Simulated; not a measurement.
# K on Pt (111)

Aim: for Pt, find where and how strongly K adsorbs.

Program: an electronic-structure code. Level of theory: DFT PBE, scalar-relativistic, plane waves, PAW. These are calculated values, not measurements.

3 further runs of the same task are left out: 3 set aside as unsound or not needed.

## (1) The system as given

The structure is trigonal, space group P-3m1 (No. 164). The conventional cell has a = 2.807 Å, b = 2.807 Å, c = 23.876 Å, α = 90.00°, β = 90.00°, γ = 120.00°. Pt (site symmetry 3m) is surrounded by 9 Pt at 2.81 Å. Pt (site symmetry 3m) is surrounded by 12 Pt at 2.78 to 2.81 Å.

As a file:

```cif
data_structure
_symmetry_space_group_name_H-M 'P 1'
_symmetry_Int_Tables_number 1
_cell_length_a 5.6146
_cell_length_b 5.6146
_cell_length_c 23.8764
_cell_angle_alpha 90.000
_cell_angle_beta 90.000
_cell_angle_gamma 120.000
_cell_volume 651.83
loop_
_atom_site_label
_atom_site_type_symbol
_atom_site_fract_x
_atom_site_fract_y
_atom_site_fract_z
_atom_site_occupancy
Pt1 Pt 0.33333 0.16667 0.35600 1
Pt2 Pt 0.33333 0.66667 0.35600 1
Pt3 Pt 0.83333 0.16667 0.35600 1
Pt4 Pt 0.83333 0.66667 0.35600 1
Pt5 Pt 0.66667 0.33333 0.45200 1
Pt6 Pt 0.66667 0.83333 0.45200 1
Pt7 Pt 0.16667 0.33333 0.45200 1
Pt8 Pt 0.16667 0.83333 0.45200 1
Pt9 Pt 0.00000 0.50000 0.54681 1
Pt10 Pt 0.00000 0.00000 0.54681 1
Pt11 Pt 0.50000 0.50000 0.54681 1
Pt12 Pt 0.50000 0.00000 0.54681 1
Pt13 Pt 0.33333 0.66667 0.64313 1
Pt14 Pt 0.33333 0.16667 0.64313 1
Pt15 Pt 0.83333 0.66667 0.64313 1
Pt16 Pt 0.83333 0.16667 0.64313 1
```

Miller indices refer to the conventional cell of the relaxed bulk, Fm-3m (No. 225): a = 3.970 Å, b = 3.970 Å, c = 3.970 Å, α = 90.00°, β = 90.00°, γ = 90.00°.

This (111) slab, 6.9 Å thick as cut, with 17 Å of vacuum, in a 2×2 surface cell; its outer planes are Pt (top) and Pt (bottom), was relaxed beforehand with its lower half held: -200363.3093 eV, work function 5.72 eV.

## (2) Start: K, top (Pt)

Contents of input.yaml:

```yaml
crystal:
  lattice:
    - [5.6145890053, 0.0, 0.0]
    - [-2.8072945027, 4.8623767104, 0.0]
    - [0.0, 0.0, 25.8764390892]
  atoms:
    - { symbol: Pt, position: [0.3333333333, 0.1666666667, 0.3284841462] }
    - { symbol: Pt, position: [0.3333333333, 0.6666666667, 0.3284841462] }
    - { symbol: Pt, position: [0.8333333333, 0.1666666667, 0.3284841462] }
    - { symbol: Pt, position: [0.8333333333, 0.6666666667, 0.3284841462] }
    - { symbol: Pt, position: [0.6666666667, 0.3333333333, 0.4170645863] }
    - { symbol: Pt, position: [0.6666666667, 0.8333333333, 0.4170645863] }
    - { symbol: Pt, position: [0.1666666667, 0.3333333333, 0.4170645863] }
    - { symbol: Pt, position: [0.1666666667, 0.8333333333, 0.4170645863] }
    - { symbol: Pt, position: [0.0, 0.5, 0.5045507018] }
    - { symbol: Pt, position: [0.0, 0.0, 0.5045507018] }
    - { symbol: Pt, position: [0.5, 0.5, 0.5045507018] }
    - { symbol: Pt, position: [0.5, 0.0, 0.5045507018] }
    - { symbol: Pt, position: [0.3333333333, 0.6666666667, 0.5934219931] }
    - { symbol: Pt, position: [0.3333333333, 0.1666666667, 0.5934219931] }
    - { symbol: Pt, position: [0.8333333333, 0.6666666667, 0.5934219931] }
    - { symbol: Pt, position: [0.8333333333, 0.1666666667, 0.5934219931] }
    - { symbol: K, position: [0.3333333333, 0.6666666667, 0.7248156515] }
basis:
  ecutwfc: 420
kpoints:
  mp_grid: { grid: [6, 6, 1] }
hamiltonian:
  xc: pbe
scf:
  occupations: { method: gaussian, width: 0.1 }
output:
  forces: true
  eigenvalues: true
  write_density: true
  write_potential: true
  elf: true
  volumetric_format: npy
relax:
  adjacent_minimum: "off"
  f_tol: 0.03
  max_steps: 70
  constraints: [{ sites: [0, 1, 2, 3, 4, 5, 6, 7] }]
efield:
  axis: 3
  dipole_correction: true
```

Run with:

```
$ dft run input.yaml --threads 4 --pin off --max-ram 10240MiB --backend cpu --events-out ev --progress --plain --runs-dir out
```

Standard output:

```text
Warning: RAYON_NUM_THREADS=4 ignored (pool sized by the plan → 4); use --threads N
Engine: dft, x86_64-unknown-linux-gnu
Pseudopotentials: kind: paw
Pseudopotential: Pt, paw, valence charge 18, recommended cutoff 420 eV (normal), Pt.paw
Pseudopotential: K, paw, valence charge 9, recommended cutoff 420 eV (normal), K.paw
Functional definition: PBE
  parameter kappa = 0.804
  parameter beta = 0.06672455060314922
  exchange = pbe_x(kappa = kappa, mu = beta*pi^2/3)
  correlation = pbe_c(beta = beta)
Crystal: 17 atoms, lattice volume = 706.433 Å³
Basis set: ecut = 420 eV, 13779 PW (Γ), exchange–correlation on 80×80×360 points (8 copies of the dense FFT grid, shifted against one another)
Bands: 179, of which v1, the nominal top of the filled ones, is band 149 counted from 1 (148 counted from 0)
Symmetry: 6 space group operations
Space group: P3m1 (ITA 156), of the structure as read, at distance tolerance 8.9e-5 Å
k-points: 7 of 36 (time reversal used)
Non-local potential: Pt, projectors of the file, l = 0: 3, l = 1: 2, l = 2: 2, l = 3: 1
Non-local potential: K, projectors of the file, l = 0: 3, l = 1: 2, l = 2: 2
PAW form: soft (Blöchl's): semilocal exchange-correlation on the pseudo side does not see the compensation charge
PAW one-centre angular grid: Pt, 590 points (default); XC on 64 Gauss nodes
PAW one-centre angular grid: K, 110 points (default); XC on 64 Gauss nodes
Initial density: superposition of atomic densities (neutral atoms: chi_scale 0, normalization atom), corrected by the library's trained network
Initial wavefunctions: pseudopotential atomic-orbital guess
Functional: x = pbe(κ = 0.804, μ = 0.2195149727645171), c = pbe(β = 0.06672455060314922)
SCF iter   1: F=—  HF=-201902.437208 eV  |F-HF|=—  |Δ(HF+E_count)|=         —  Δρ=9.26e-3  dr2=8.15e0  ethr=1.77e-3  p=0.571 e·Å  D=1.46e-1 V/Å  ΔV_dip=-3.78 eV  dr2_dipole=1.75e-1  V_vac-E_F(+/−)=1.41/5.20 eV  ⟨swp⟩=7.4  Hψ=5254  notcnv=0  defer=39
efield: sawtooth ramp at fractional position 0.9766 (placed from the atoms, in the widest stretch of the axis that holds none; the zero of the levels goes with the place), width 0.1000; the density the first Hamiltonian is built on has a dipole p = 0.571 e·Å; the dipole correction subtracts the counter field D = 1.46e-1 V/Å, which shifts the + side's vacuum level by -3.78 eV against the − side's; the planar-averaged density in the ramp window peaks in size at 8.4e-5 e/Å³
preconditioner: auto → LDOS  [metal: Δε(μ)=0.013 eV  Ē_g=6.477 eV  σ=0.100 eV  W_gap=0.07  n_scr=162 (ndim 8)  ℏωp=18.1 eV  f_vac=0.564  D(μ)=27.74/eV (n_scr^D=230)  β→1.0]
SCF iter   2: F=—  HF=-201902.301779 eV  |F-HF|=—  |Δ(HF+E_count)|=   1.35e-1  Δρ=3.84e-3  dr2=5.66e-1  ethr=1.77e-3  p=0.602 e·Å  D=1.54e-1 V/Å  ΔV_dip=-3.99 eV  dr2_dipole=2.01e-1  V_vac-E_F(+/−)=1.69/5.68 eV  ⟨swp⟩=2.0  Hψ=1477  notcnv=0  defer=111
SCF iter   3: F=—  HF=-201902.301032 eV  |F-HF|=—  |Δ(HF+E_count)|=   7.47e-4  Δρ=2.41e-3  dr2=3.44e-1  ethr=1.91e-4  p=0.541 e·Å  D=1.39e-1 V/Å  ΔV_dip=-3.59 eV  dr2_dipole=9.78e-3  V_vac-E_F(+/−)=1.90/5.49 eV  ⟨swp⟩=2.0  Hψ=1734  notcnv=0  defer=117
SCF iter   4: F=—  HF=-201902.274705 eV  |F-HF|=—  |Δ(HF+E_count)|=   2.63e-2  Δρ=1.07e-3  dr2=3.62e-2  ethr=1.16e-4  p=0.551 e·Å  D=1.41e-1 V/Å  ΔV_dip=-3.65 eV  dr2_dipole=2.95e-2  V_vac-E_F(+/−)=2.04/5.69 eV  ⟨swp⟩=2.0  Hψ=1720  notcnv=0  defer=117
SCF iter   5: F=—  HF=-201902.270924 eV  |F-HF|=—  |Δ(HF+E_count)|=   3.78e-3  Δρ=3.24e-4  dr2=6.73e-3  ethr=1.22e-5  p=0.529 e·Å  D=1.36e-1 V/Å  ΔV_dip=-3.51 eV  dr2_dipole=1.73e-3  V_vac-E_F(+/−)=2.14/5.65 eV  ⟨swp⟩=2.4  Hψ=1765  notcnv=0  defer=117
SCF iter   6: F=—  HF=-201902.270829 eV  |F-HF|=—  |Δ(HF+E_count)|=   9.49e-5  Δρ=1.59e-4  dr2=8.39e-4  ethr=2.27e-6  p=0.521 e·Å  D=1.33e-1 V/Å  ΔV_dip=-3.45 eV  dr2_dipole=4.65e-4  V_vac-E_F(+/−)=2.20/5.66 eV  ⟨swp⟩=2.0  Hψ=1763  notcnv=0  defer=107
SCF iter   7: F=—  HF=-201902.270759 eV  |F-HF|=—  |Δ(HF+E_count)|=   7.03e-5  Δρ=5.97e-5  dr2=1.17e-4  ethr=2.82e-7  p=0.523 e·Å  D=1.34e-1 V/Å  ΔV_dip=-3.47 eV  dr2_dipole=3.62e-5  V_vac-E_F(+/−)=2.19/5.66 eV  ⟨swp⟩=2.0  Hψ=1659  notcnv=0  defer=107
SCF iter   8: F=—  HF=-201902.270765 eV  |F-HF|=—  |Δ(HF+E_count)|=   5.68e-6  Δρ=2.73e-5  dr2=5.38e-5  ethr=3.95e-8  p=0.524 e·Å  D=1.34e-1 V/Å  ΔV_dip=-3.47 eV  dr2_dipole=1.40e-5  V_vac-E_F(+/−)=2.19/5.66 eV  ⟨swp⟩=2.1  Hψ=1593  notcnv=0  defer=107
SCF iter   9: F=-201902.270752 eV  HF=-201902.270764 eV  |F-HF|=1.21e-5  |Δ(HF+E_count)|=   4.04e-7  Δρ=1.30e-5  dr2=1.18e-5  ethr=7.58e-9  p=0.523 e·Å  D=1.34e-1 V/Å  ΔV_dip=-3.47 eV  dr2_dipole=2.06e-6  V_vac-E_F(+/−)=2.19/5.66 eV  ⟨swp⟩=20.6  Hψ=12443  notcnv=0
WARN: efield: at this solve's end the planar-averaged density reaches 6.35e-5 e/Å³ inside the ramp window [0.9380, 0.1153] (bound 1e-5 e/Å³); the window's nearer edge stands 5.52 Å from this solve's nearest atom along the axis. Its work functions, free energy, forces, stress, dipole, levels and responses can be off, and this figure does not tell by how much. A short vacuum, a low `basis.ecutwfc` or `basis.ecutrho_ratio` and negative occupations (`scf.occupations.method`) can put density there. See the manual's quickstart, § The vacuum guard
SCF 1 converged in 9 iterations: F = -201902.270752 eV  dr2 = 1.18e-5
relax step   1: F+E_penalty+E_count = -201902.27075233 eV  Δ(F+E_penalty+E_count) = +0.000e0 eV  max|allowed force component| = 7.657e-1 eV/Å  Δτ_max = 0.0000 Å  (9 SCF iters, dr2 threshold 2.25e-5 eV, accepted)
[... 14 lines left out ...]
relax step   2: F+E_penalty+E_count = -201902.39687213 eV  Δ(F+E_penalty+E_count) = -1.261e-1 eV  max|allowed force component| = 7.866e-1 eV/Å  Δτ_max = 0.1944 Å  (7 SCF iters, dr2 threshold 3.66e-5 eV, accepted)
[... 24 lines left out ...]
relax step   4: F+E_penalty+E_count = -201902.60350149 eV  Δ(F+E_penalty+E_count) = -5.459e-2 eV  max|allowed force component| = 1.266e-1 eV/Å  Δτ_max = 0.1971 Å  (7 SCF iters, dr2 threshold 7.66e-5 eV, accepted)
[... 27 lines left out ...]
relax step   6: F+E_penalty+E_count = -201902.60803431 eV  Δ(F+E_penalty+E_count) = -1.591e-3 eV  max|allowed force component| = 3.120e-3 eV/Å  Δτ_max = 0.0279 Å  (9 SCF iters, accepted)
WARN: The output density's exchange-correlation potential varies sharply where the density is thin. Do not read a vacuum level from v_tot or v_xc, or from such a field of the output density. On a cell that repeats whose density bears no net charge and no dipole along the vacuum's axis use v_es (v_loc + v_h of the components); under efield.dipole_correction with no amplitude use v_es + v_field, which holds any external_charges[].barrier, or the levels of the report's work_function block, which leave it out; under a non-zero efield.amplitude the vacuum is tilted and has no level; on a cell that repeats and bears such a dipole with no correction it is tilted too, and efield.dipole_correction with no amplitude gives each side of its ramp a level where efield: is served; in a cell that repeats whose density bears a net charge (total_charge, or a fill off its count) it is curved and has none; of a slab under crystal.periodic whose density bears no net charge use v_es, which has a level on each side, short of where the two are joined; of another it falls or rises all the way out and has none; of a slab beside external_charges read slab_vacuum_level instead, which it has where they leave it neutral. The grid or the basis barely resolves most such structure, and the values can differ between equally converged runs; as a rule a tighter scf.convergence.dr2_threshold does not remove it. Where the density itself ripples (under the LDA too) a higher basis.ecutwfc lessens it. The files hold the spikes' plane waves up to the density's cutoff. Files: v_tot_of_output_density and the like, and their columns of v_z.tsv (output.write_potential); v_xc_of_output_density and the like, and their columns of v_comp_z.tsv (output.write_potential_components). Measured: with its Gaussian average of σ = 0.25 Å subtracted twice, the exchange-correlation potential is over 0.1 eV at 1054 of the grid points where the equally averaged density (valence and model cores) is under 1e-3 e/Å³, and 0.622 eV at the most among them, at an averaged density of 7.4e-8 e/Å³. The input density's (outcome.potential() and, of a run that writes arrays, v_tot and v_xc) is over 0.1 eV, so measured, at 3 points of its own thin density, 0.116 eV at the most. See output.write_potential in the manual, Limitations
SCF converged after 9 iterations
Free energy (F): -201902.608034 eV
Harris-Foulkes:  -201902.608034 eV  (|F-HF|=8.50e-9)
Internal energy: -201902.464541 eV  (E = F + TS)
E sigma→0 (E₀):  -201902.536287 eV
Entropy (-TS):   -0.143494 eV (-8.441 meV/atom)
Fermi energy:    6.064774 eV
Dipole field:    D = 0.160437 V/Å  (p = 0.626346 e·Å, saw-weighted, corrected)
Work function:   Φ+ = 1.4874 eV   Φ− = 5.6397 eV
Levels:          The Fermi level and band energies are counted from a zero that moves with the ramp; work functions are not
Vacuum region:   at the solve's end the planar-averaged density reaches 2.22e-5 e/Å³ inside the ramp window [0.9380, 0.1153] (bound 1e-5 e/Å³); by the running means of the window's planes the mean density over a ramp is at most 2.20e-5 e/Å³, which is held to the bound (the quickstart, § The vacuum guard, A window that rings)
--- Per-component energies (eV) ---
  E_band       = -7015.927410
  E_kinetic    = 10431.473127
  E_local      = -529752.479159  (includes V_loc(G=0)·N_el)
  E_nonlocal   = 3213.397118
  E_hartree    = 259327.704880
  E_xc         = -4309.987630
  E_vxc        = -4991.324569  (∫ρ·V_xc dr)
  E_paw        = -152045.227445  (= ΣΔE_a)
  E_vpaw       = -4644.097578  (= ΣTr[D̂ρ^β])
  E_aug_tail   = 0.003245  (compensation charges beyond the density's cutoff)
  E_efield     = 0.050245  (sawtooth field / dipole correction)
  E_vefield    = 71.733066  (∫n·V_field dr)
  E_ewald      = 211232.601078
  E_smearing   = -0.143494  (= −TS)
  E_closure    = -0.000000  (closes the sum)
  Σ components = -201902.608034   (vs F -201902.608034, Δ=0.00e0)
--- Forces (eV/Å), atoms counted from 1 ---
  atom   1  Pt     0.00529637     0.00305786    -0.05169179
  atom   2  Pt    -0.00000000     0.00000000    -0.07241912
  atom   3  Pt    -0.00529637     0.00305786    -0.05169179
  atom   4  Pt     0.00000000    -0.00611572    -0.05169179
  atom   5  Pt    -0.00000000     0.00000000     0.01342405
  atom   6  Pt     0.04334774     0.02502683     0.07010819
  atom   7  Pt     0.00000000    -0.05005366     0.07010819
  atom   8  Pt    -0.04334774     0.02502683     0.07010819
  atom   9  Pt    -0.00118871    -0.00068630     0.00205947
  atom  10  Pt    -0.00000000    -0.00000000    -0.00311982
  atom  11  Pt     0.00118871    -0.00068630     0.00205947
  atom  12  Pt    -0.00000000     0.00137261     0.00205947
  atom  13  Pt     0.00000000    -0.00000000    -0.00242841
  atom  14  Pt     0.00121045     0.00069886     0.00000826
  atom  15  Pt     0.00000000    -0.00139771     0.00000826
  atom  16  Pt    -0.00121045     0.00069886     0.00000826
  atom  17  K     -0.00000000    -0.00000000     0.00294258
  max |Σ_I F_I| component: 1.48e-4 eV/Å
--- Band table (eV; the first three rows and the last of 7) ---
[... 4 lines left out ...]
--- Relaxed structure (6 steps of the walk, 6 accepted, 0 SCFs on fresh bases) ---
  F+E_penalty+E_count = -201902.60803431 eV   max|allowed force component| = 3.120e-3 eV/Å
  atoms:
    - { symbol: Pt, position: [0.3333333333333333, 0.16666666666666663, 0.3284841462] }
    - { symbol: Pt, position: [0.3333333333333333, 0.6666666666666667, 0.3284841462] }
    - { symbol: Pt, position: [0.8333333333333334, 0.16666666666666666, 0.3284841462] }
    - { symbol: Pt, position: [0.8333333333333333, 0.6666666666666667, 0.3284841462] }
    - { symbol: Pt, position: [0.6666666666666667, 0.33333333333333337, 0.4170645863] }
    - { symbol: Pt, position: [0.6666666666666667, 0.8333333333333335, 0.4170645863] }
    - { symbol: Pt, position: [0.16666666666666666, 0.33333333333333326, 0.4170645863] }
    - { symbol: Pt, position: [0.16666666666666663, 0.8333333333333336, 0.4170645863] }
    - { symbol: Pt, position: [-0.003061481242384645, 0.4984692593788078, 0.50462947783415] }
    - { symbol: Pt, position: [6.788446561551682e-18, -3.5088249149909346e-17, 0.5060617470469183] }
    - { symbol: Pt, position: [0.5015307406211924, 0.4984692593788077, 0.50462947783415] }
    - { symbol: Pt, position: [0.5015307406211923, 0.0030614812423847074, 0.50462947783415] }
    - { symbol: Pt, position: [0.3333333333333333, 0.6666666666666667, 0.5899728474143391] }
    - { symbol: Pt, position: [0.3333207789979631, 0.16666038949898154, 0.5962815249426465] }
    - { symbol: Pt, position: [0.8333396105010183, 0.6666792210020368, 0.5962815249426465] }
    - { symbol: Pt, position: [0.8333396105010183, 0.16666038949898154, 0.5962815249426465] }
    - { symbol: K, position: [0.3333333333333333, 0.6666666666666667, 0.700358927635439] }
```

Wall time 2.7 min (4 threads of Intel Xeon Platinum 8259CL at 2.50GHz (Skylake/Cascade Lake), shared host); peak memory 2.8 GiB.

The steps of the relaxation:

```csv
step,E - E(step 1) (eV/cell),largest force component (eV/Å)
1,0.0000,0.7657
2,-0.1261,0.7866
3,-0.2782,0.4665
4,-0.3327,0.1266
5,-0.3357,0.0648
6,-0.3373,0.0031
```

Step 1 is the start.

A dipole layer in the vacuum cancels the field that periodic copies would set up if the slab's two faces differ.

Atoms 1, 2, 3, 4, 5, 6, 7, 8 (counted from 1; the input counts from 0) are held at their places.

This gives work function 1.49 eV (top face), 5.64 eV (bottom face); dipole along +c 0.626 e·Å per cell.

Plane-averaged electrostatic potential energy of an electron across the slab, counted from the Fermi level:

z (Å), V (eV) and a bar:
```
     2.59       5.64 ##############################
     3.16       5.64 ##############################
     3.45       5.64 ##############################
     4.03       5.64 ##############################
     4.31       5.64 ##############################
     4.89       5.64 ##############################
     5.18       5.63 ##############################
     5.75       5.61 ##############################
     6.04       5.57 ##############################
     6.61       5.29 ##############################
     6.90       4.85 #############################
     7.48       1.41 ##########################
     7.76      -5.09 ###################
     8.34     -22.10 #
     8.63     -22.63 
     9.20      -6.76 #################
     9.49      -0.49 ########################
    10.06      -6.25 #################
    10.35     -15.82 #######
    10.93     -22.79 
    11.21     -16.44 #######
    11.79      -0.82 #######################
    12.08      -0.86 #######################
    12.65     -16.55 #######
    12.94     -22.81 
    13.51     -15.64 ########
    13.80      -6.08 ##################
    14.38      -0.32 ########################
    14.66      -6.06 ##################
    15.24     -22.12 #
    15.53     -22.27 #
    16.10      -6.08 ##################
    16.39       0.71 #########################
    16.96       3.21 ###########################
    17.25       2.42 ###########################
    17.83      -1.18 #######################
    18.11      -2.14 ######################
    18.69      -1.01 #######################
    18.98       0.14 ########################
    19.55       0.92 #########################
    19.84       1.08 #########################
    20.41       1.26 #########################
    20.70       1.32 #########################
    21.28       1.40 ##########################
    21.56       1.43 ##########################
    22.14       1.46 ##########################
    22.43       1.47 ##########################
    23.00       1.48 ##########################
    23.29       1.48 ##########################
    23.86       1.49 ##########################
```

Density in a lattice plane of the grid's cell (edges 5.61 and 25.88 Å, at 0.667 of the third edge), which holds Pt and K.

Ten even steps from '0' (0.00 e/Å³) to '9' (11.49 e/Å³):
```
000000
000000
000000
000000
000000
003000
000000
008019
000000
100000
000000
000000
005005
002002
000000
000000
000000
000000
000000
000000
```
Columns run along the first of these edges and rows up along the second, over one cell in 6 and 20 even steps from the bottom left corner. Atoms in the plane (fractional): Pt at (0.33, 0.33), Pt at (0.83, 0.33), Pt at (0.33, 0.59), Pt at (0.83, 0.60), K at (0.33, 0.70).

ELF in the same plane.

Values, 12 rows by 6 columns:
```
0.01 0.01 0.01 0.01 0.01 0.01
0.09 0.11 0.13 0.11 0.09 0.08
0.01 0.11 0.45 0.11 0.01 0.06
0.13 0.12 0.68 0.13 0.13 0.27
0.31 0.34 0.67 0.35 0.32 0.66
0.36 0.34 0.23 0.35 0.35 0.23
0.36 0.36 0.24 0.35 0.36 0.24
0.34 0.34 0.67 0.35 0.35 0.67
0.06 0.06 0.09 0.06 0.06 0.09
0.00 0.00 0.00 0.00 0.00 0.00
0.00 0.00 0.00 0.00 0.00 0.00
0.00 0.00 0.00 0.00 0.00 0.00
```
Columns run along the first of these edges and rows up along the second, over one cell in 6 and 12 even steps from the bottom left corner. Atoms in the plane (fractional): Pt at (0.33, 0.33), Pt at (0.83, 0.33), Pt at (0.33, 0.59), Pt at (0.83, 0.60), K at (0.33, 0.70).

Both are smooth fields of the valence electrons: close to the nuclei they are not physical.

[end of part 1 of 4]
